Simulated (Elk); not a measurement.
# AlSn (P-6m2) in Elk: equation of state

Aim: energy against volume of AlSn in PBEsol, for its equilibrium volume and stiffness.

Program: Elk 11.2.3 (patched build). These are calculated values, not measurements. Logs are shortened: lines on timing, memory, paths and dates and some standing lists are left out, and cuts for length are marked.

### 1 The crystal as given

It takes space group P-6m2 (No. 187, hexagonal). Conventional cell: a = 4.198 Å, b = 4.198 Å, c = 3.307 Å, α = 90.00°, β = 90.00°, γ = 120.00°. Sn (site symmetry -6m2) has 6 Al at 2.93 Å and 2 Sn at 3.31 Å as nearest neighbours. Al (site symmetry -6m2) is surrounded by 6 Sn at 2.93 Å and 2 Al at 3.31 Å.

The cell comes from a database or a generator and needn't be the stable form of this composition.

### 2 Equation of state, PBEsol, 23.72 Å³/atom (volume scaled by 0.94)

Input file elk.in:

```
tasks
  0

xctype
  22

rgkmax
  10.0

gmaxvr
  20.0

lmaxapw
  10

lmaxo
  10

nrmtscf
  1.5

nxlo
  2

lorbcnd
  .true.

nempty
  8

epspot
  1e-06

epsengy
  1e-05

maxscl
  120

stype
  3

swidth
  0.001837466

tforce
  .true.

sppath
  './'

avec
  7.77132094763 0.00000000000 0.00000000000
  -3.88566047372 6.73016136149 0.00000000000
  0.00000000000 0.00000000000 6.12146804144

atoms
  2
  'Sn.in'
  1
  0.3333333333 0.6666666667 0.5000000000   0.000 0.000 0.000
  'Al.in'
  1
  0.0000000000 0.0000000000 0.0000000000   0.000 0.000 0.000

ngridk
  7 7 8
```

Input file Sn.in:

```
 'Sn'                                       : spsymb
 'tin'                                      : spname
  -50.0000                                  : spzn
   216395.0922                              : spmass
  0.282843E-06    2.6000    49.2770    600    : rminsp, rmt, rmaxsp, nrmt
  17                                        : nstsp
   1   0   1   2.00000  T                   : nsp, lsp, ksp, occsp, spcore
   2   0   1   2.00000  T
   2   1   1   2.00000  T
   2   1   2   4.00000  T
   3   0   1   2.00000  T
   3   1   1   2.00000  T
   3   1   2   4.00000  T
   3   2   2   4.00000  T
   3   2   3   6.00000  T
   4   0   1   2.00000  T
   4   1   1   2.00000  F
   4   1   2   4.00000  F
   4   2   2   4.00000  F
   4   2   3   6.00000  F
   5   0   1   2.00000  F
   5   1   1   1.00000  F
   5   1   2   1.00000  F
   1                                        : apword
    0.1500   0  F                           : apwe0, apwdm, apwve
   0                                        : nlx
   5                                        : nlorb
   0   2                                    : lorbl, lorbord
    0.1500   0  F                           : lorbe0, lorbdm, lorbve
    0.1500   1  F
   1   2                                    : lorbl, lorbord
    0.1500   0  F                           : lorbe0, lorbdm, lorbve
    0.1500   1  F
   2   2                                    : lorbl, lorbord
    0.1500   0  F                           : lorbe0, lorbdm, lorbve
    0.1500   1  F
   1   2                                    : lorbl, lorbord
    0.1500   0  F                           : lorbe0, lorbdm, lorbve
   -3.1993   0  T
   2   2                                    : lorbl, lorbord
    0.1500   0  F                           : lorbe0, lorbdm, lorbve
   -0.9327   0  T
```

Input file Al.in:

```
 'Al'                                       : spsymb
 'aluminium'                                : spname
  -13.0000                                  : spzn
   49184.33496                              : spmass
  0.554700E-06    2.2000    55.3437    400    : rminsp, rmt, rmaxsp, nrmt
   6                                        : nstsp
   1   0   1   2.00000  T                   : nsp, lsp, ksp, occsp, spcore
   2   0   1   2.00000  T
   2   1   1   2.00000  F
   2   1   2   4.00000  F
   3   0   1   2.00000  F
   3   1   1   1.00000  F
   1                                        : apword
    0.1500   0  F                           : apwe0, apwdm, apwve
   0                                        : nlx
  4    : nlorb
   0   2                                    : lorbl, lorbord
    0.1500   0  F                           : lorbe0, lorbdm, lorbve
    0.1500   1  F
   1   2                                    : lorbl, lorbord
    0.1500   0  F                           : lorbe0, lorbdm, lorbve
    0.1500   1  F
   1   2                                    : lorbl, lorbord
    0.1500   0  F                           : lorbe0, lorbdm, lorbve
   -2.5562   0  T
   2   2
    0.3000   0  F
    0.3000   1  F
```

Potentials or basis: APW+lo converged.

Run with:

```console
$ OMP_NUM_THREADS=2 elk
```

INFO.OUT:

```text
┌─────────────────────────┐
│ Elk code version 11.2.3 │
└─────────────────────────┘

All units are atomic (Hartree, Bohr, etc.)

┌─────────────────────────────────────────────────┐
│ Ground-state run starting from atomic densities │
└─────────────────────────────────────────────────┘

Lattice vectors :
   7.771320948       0.000000000       0.000000000
  -3.885660474       6.730161361       0.000000000
   0.000000000       0.000000000       6.121468041

Reciprocal lattice vectors :
  0.8085093061      0.4667930655      -0.000000000
   0.000000000      0.9335861311       0.000000000
   0.000000000      -0.000000000       1.026418053

Unit cell volume      :    320.1665150
Brillouin zone volume :   0.7747537667

Muffin-tin inner radius fraction :   0.1000000000E-01

Nuclei treated as point charges

Species : 1 (Sn)
 parameters loaded from : Sn.in
 name : tin
 nuclear charge    :   -50.00000000
 electronic charge :    50.00000000
 atomic mass :    216395.0922
 muffin-tin radius :    2.600000000
 number of radial points in muffin-tin :    897
 inner part over the whole radius :   0.9999503718E-02
 number on inner part of muffin-tin    :    646
 approximate nuclear radius :   0.8828114845E-04
 number of mesh points to nuclear radius :    336
 atomic positions (lattice), magnetic fields (Cartesian) :
  1 :   0.00000000  0.00000000  0.00000000    0.00000000  0.00000000  0.00000000

Species : 2 (Al)
 parameters loaded from : Al.in
 name : aluminium
 nuclear charge    :   -13.00000000
 electronic charge :    13.00000000
 atomic mass :    49184.33496
 muffin-tin radius :    2.200000000
 number of radial points in muffin-tin :    597
 inner part over the whole radius :   0.9988253821E-02
 number on inner part of muffin-tin    :    421
 approximate nuclear radius :   0.5839653600E-04
 number of mesh points to nuclear radius :    194
 atomic positions (lattice), magnetic fields (Cartesian) :
  1 :   0.66666667  0.33333333  0.50000000    0.00000000  0.00000000  0.00000000

Total number of atoms per unit cell :    2
Total muffin-tin volume :    118.2244147
 ratio of muffin-tin to unit cell volume :   0.3692591487

Spin treatment :
 spin-unpolarised

Number of Bravais lattice symmetries :   24
Number of crystal symmetries         :   12
Crystal has no inversion symmetry
Complex Hermitian eigensolver will be used

k-point grid :      7     7     8
[... 91 lines left out ...]
   atom 1                    :    48.21425281     (  0.6881830902E-04)
  species : 2 (Al)
   atom 1                    :    11.16123421     (  0.4913562100E-03)
 total in muffin-tins        :    59.37548702
 total calculated charge     :    62.99943850
 total charge                :    63.00000000
 error                       :   0.5614982794E-03

┌─────────────────┐
│ Loop number : 2 │
└─────────────────┘

Energies :
 Fermi                       :     0.13495689795472
 sum of occupied eigenvalues :     -3863.4758265455
 electron kinetic            :      6741.7443630723
 core electron kinetic       :      6443.8893634165
 Coulomb                     :     -12981.297888961
 Coulomb potential           :     -10366.873952850
 nuclear-nuclear             :     -618.67652979681
 electron-nuclear            :     -14369.279459027
 Madelung                    :     -7797.8609125363
 xc potential                :     -238.34623676796
 exchange                    :     -177.01876135994
 correlation                 :     -3.6323039809071
 electron entropic           :    -0.17194774794766E-03
 total energy                :     -6420.2047631775
[... 9 lines left out ...]
Charges :
 core                        :    34.00000000
 valence                     :    29.00000000
 interstitial                :    3.624210672
 muffin-tins (core leakage)
  species : 1 (Sn)
   atom 1                    :    48.21477941     (  0.6877861978E-04)
  species : 2 (Al)
   atom 1                    :    11.16100992     (  0.4911906517E-03)
 total in muffin-tins        :    59.37578933
 total calculated charge     :    62.99943871
 total charge                :    63.00000000
 error                       :   0.5612893297E-03

RMS change in Kohn-Sham potential (target) :   0.3081248243     (  0.1000000000E-05)
Absolute change in total energy (target)   :    1.158817008     (  0.1000000000E-04)

[... 13 loops left out; their totals and residuals stand in TOTENERGY.OUT and RMSDVS.OUT ...]

┌──────────────────┐
│ Loop number : 16 │
└──────────────────┘

Energies :
 Fermi                       :     0.22890153734764
 sum of occupied eigenvalues :     -3859.0855831707
 electron kinetic            :      6744.4493608301
 core electron kinetic       :      6444.6711873183
 Coulomb                     :     -12982.416611768
 Coulomb potential           :     -10366.132045797
 nuclear-nuclear             :     -618.67652979681
 electron-nuclear            :     -14372.114715948
 Madelung                    :     -7799.3505888699
 xc potential                :     -237.40289820389
 exchange                    :     -177.08244932931
 correlation                 :     -3.6333724162499
 electron entropic           :    -0.20089071948500E-03
 total energy                :     -6418.6832735745
[... 9 lines left out ...]
Charges :
 core                        :    34.00000000
 valence                     :    29.00000000
 interstitial                :    3.609399226
 muffin-tins (core leakage)
  species : 1 (Sn)
   atom 1                    :    48.23665111     (  0.6644492547E-04)
  species : 2 (Al)
   atom 1                    :    11.15394967     (  0.4738879487E-03)
 total in muffin-tins        :    59.39060077
 total calculated charge     :    62.99945872
 total charge                :    63.00000000
 error                       :   0.5412823461E-03

RMS change in Kohn-Sham potential (target) :   0.4847623888E-08 (  0.1000000000E-05)
Absolute change in total energy (target)   :   0.2712984497E-05 (  0.1000000000E-04)

Convergence targets achieved

┌──────────────────┐
│ Loop number : 17 │
└──────────────────┘

Energies :
 Fermi                       :     0.22890153816392
 sum of occupied eigenvalues :     -3859.0855831281
 electron kinetic            :      6744.4493608748
 core electron kinetic       :      6444.6711873439
 Coulomb                     :     -12982.416611785
 Coulomb potential           :     -10366.132045808
 nuclear-nuclear             :     -618.67652979681
 electron-nuclear            :     -14372.114715967
 Madelung                    :     -7799.3505888810
 xc potential                :     -237.40289819510
 exchange                    :     -177.08244932942
 correlation                 :     -3.6333724162615
 electron entropic           :    -0.20089071669491E-03
 total energy                :     -6418.6832735465
[... 9 lines left out ...]
Charges :
 core                        :    34.00000000
 valence                     :    29.00000000
 interstitial                :    3.609399226
 muffin-tins (core leakage)
  species : 1 (Sn)
   atom 1                    :    48.23665111     (  0.6644492602E-04)
  species : 2 (Al)
   atom 1                    :    11.15394967     (  0.4738879474E-03)
 total in muffin-tins        :    59.39060077
 total calculated charge     :    62.99945872
 total charge                :    63.00000000
 error                       :   0.5412823453E-03

┌──────────────────────────────┐
│ Self-consistent loop stopped │
└──────────────────────────────┘

Warning : core states of species 2 leak from the muffin-tin :   0.4738879474E-03

Wrote STATE.OUT

Warning : forces can be off the total's slope at a low rgkmax or by a GGA

Forces :
 species :    1 (Sn)
  atom :    1
   Hellmann-Feynman          :     0.00000000    0.00000000    0.00000000
   IBS                       :    -0.00000000   -0.00000000    0.00000000
   total force               :     0.00000000    0.00000000    0.00000000
   total magnitude           :     0.00000000
 species :    2 (Al)
  atom :    1
   Hellmann-Feynman          :     0.00000000    0.00000000    0.00000000
   IBS                       :    -0.00000000   -0.00000000    0.00000000
   total force               :    -0.00000000   -0.00000000    0.00000000
   total magnitude           :     0.00000000
```

It took 3.6 min on 2 threads of Arm Neoverse V2, shared host; peak memory 0.27 GiB.

What came out:

| Item | Value |
| --- | --- |
| Free energy | -174661.2697 eV |
| Band gap on the k mesh | none (metal or under the smearing width) |
| Density of states at the Fermi level | 0.62 states/eV per cell |

Caveat: some core charge leaks from the spheres.

### 3 Equation of state, PBEsol, 24.23 Å³/atom (volume scaled by 0.96)

elk.in: that of step 2 with these lines changed.

```diff
@@ -52,5 +52,5 @@
 avec
-  7.77132094763 0.00000000000 0.00000000000
-  -3.88566047372 6.73016136149 0.00000000000
-  0.00000000000 0.00000000000 6.12146804144
+  7.82605036304 0.00000000000 0.00000000000
+  -3.91302518143 6.77755842562 0.00000000000
+  0.00000000000 0.00000000000 6.16457839168
```

Sn.in is that of step 2.

Al.in is that of step 2.

Potentials or basis: APW+lo converged.

Run with:

```console
$ OMP_NUM_THREADS=2 elk
```

Run time: 3.8 min. Hardware: 2 threads of Arm Neoverse V2, shared host; peak memory 0.27 GiB.

The run converged. Its results:

```yaml
Free_energy: -174661.2761 eV
Band_gap_on_the_k_mesh: none (metal or under the smearing width)
Density_of_states_at_the_Fermi_level: 0.53 states/eV per cell
```

Caveat: some core charge leaks from the spheres.

[end of part 1 of 2]
